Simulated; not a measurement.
# Nb3AlC2: the cost of one run

Method: DFT PBE, scalar-relativistic, plane waves, PAW.

## 1. Starting point

The structure is hexagonal, space group P6_3/mmc (No. 194). Conventional cell: a = 3.124 Å, b = 3.124 Å, c = 19.206 Å, α = 90.00°, β = 90.00°, γ = 120.00°. Al (site symmetry -6m2) is surrounded by 6 Nb at 2.88 Å and 6 Al at 3.12 Å. Nb (site symmetry 3m) has 3 C at 2.18 Å as nearest neighbours. Around Nb (site symmetry -3m) lie 6 C at 2.24 Å. C (site symmetry 3m) has 6 Nb at 2.18 to 2.24 Å as nearest neighbours.

Coordinates:

```
Al Nb C
1.0
     3.12387    0.00000    0.00000
    -1.56194    2.70535    0.00000
     0.00000    0.00000   19.20581
Al Nb C
2 6 4
Direct
  0.00000 0.00000 0.75000
  0.00000 0.00000 0.25000
  0.66667 0.33333 0.36702
  0.33333 0.66667 0.86702
  0.33333 0.66667 0.63298
  0.66667 0.33333 0.13298
  0.00000 0.00000 0.50000
  0.00000 0.00000 0.00000
  0.33333 0.66667 0.43098
  0.66667 0.33333 0.93098
  0.33333 0.66667 0.06902
  0.66667 0.33333 0.56902
```

At a tolerance of 0.05 Å it has space group P6_3/mmc (No. 194); it has 13.53 Å³/atom, an uncorrected energy of -0.57 eV/atom over the elements.

## 2. Bands, states and charges

input.yaml

```yaml
crystal:
  lattice:
    - [3.1238727482, 0.0, 0.0]
    - [-1.5619363741, 2.7053531581, 0.0]
    - [0.0, 0.0, 19.2058066311]
  atoms:
    - { symbol: Al, position: [0.0, 0.0, 0.75] }
    - { symbol: Al, position: [0.0, 0.0, 0.25] }
    - { symbol: Nb, position: [0.6666666667, 0.3333333333, 0.367022975] }
    - { symbol: Nb, position: [0.3333333333, 0.6666666667, 0.867022975] }
    - { symbol: Nb, position: [0.3333333333, 0.6666666667, 0.632977025] }
    - { symbol: Nb, position: [0.6666666667, 0.3333333333, 0.132977025] }
    - { symbol: Nb, position: [0.0, 0.0, 0.5] }
    - { symbol: Nb, position: [0.0, 0.0, 0.0] }
    - { symbol: C, position: [0.3333333333, 0.6666666667, 0.4309750236] }
    - { symbol: C, position: [0.6666666667, 0.3333333333, 0.9309750236] }
    - { symbol: C, position: [0.3333333333, 0.6666666667, 0.0690249764] }
    - { symbol: C, position: [0.6666666667, 0.3333333333, 0.5690249764] }
basis:
  ecutwfc: 420
kpoints:
  mp_grid: { grid: [12, 12, 2] }
  band_path:
    path:
      - [[0.0, 0.0, 0.0], [0.5, 0.0, 0.0], [0.33333333, 0.33333333, 0.0], [0.0, 0.0, 0.0], [0.0, 0.0, 0.5], [0.5, 0.0, 0.5], [0.33333333, 0.33333333, 0.5], [0.0, 0.0, 0.5]]
      - [[0.5, 0.0, 0.5], [0.5, 0.0, 0.0]]
      - [[0.33333333, 0.33333333, 0.5], [0.33333333, 0.33333333, 0.0]]
    npoints: 10
hamiltonian:
  xc: pbe
scf:
  occupations: { method: gaussian, width: 0.1 }
  n_extra_bands: 30
output:
  forces: true
  stress: true
  eigenvalues: true
  populations: true
  dos: { projected: true, de: 0.02, nscf_kmesh: { grid: [15, 15, 3] } }
  bader: false
  write_density: true
  write_potential: true
  elf: true
  volumetric_format: npy
```

Run with:

```sh
$ dft run input.yaml --threads 1 --pin off --max-ram 2560MiB --backend cpu --events-out ev --progress --plain --runs-dir out
```

Q: Estimate wall time and peak memory on 1 thread of Intel Xeon at 2.70GHz, shared host.

About 80 s, with a peak of 0.94 GiB.
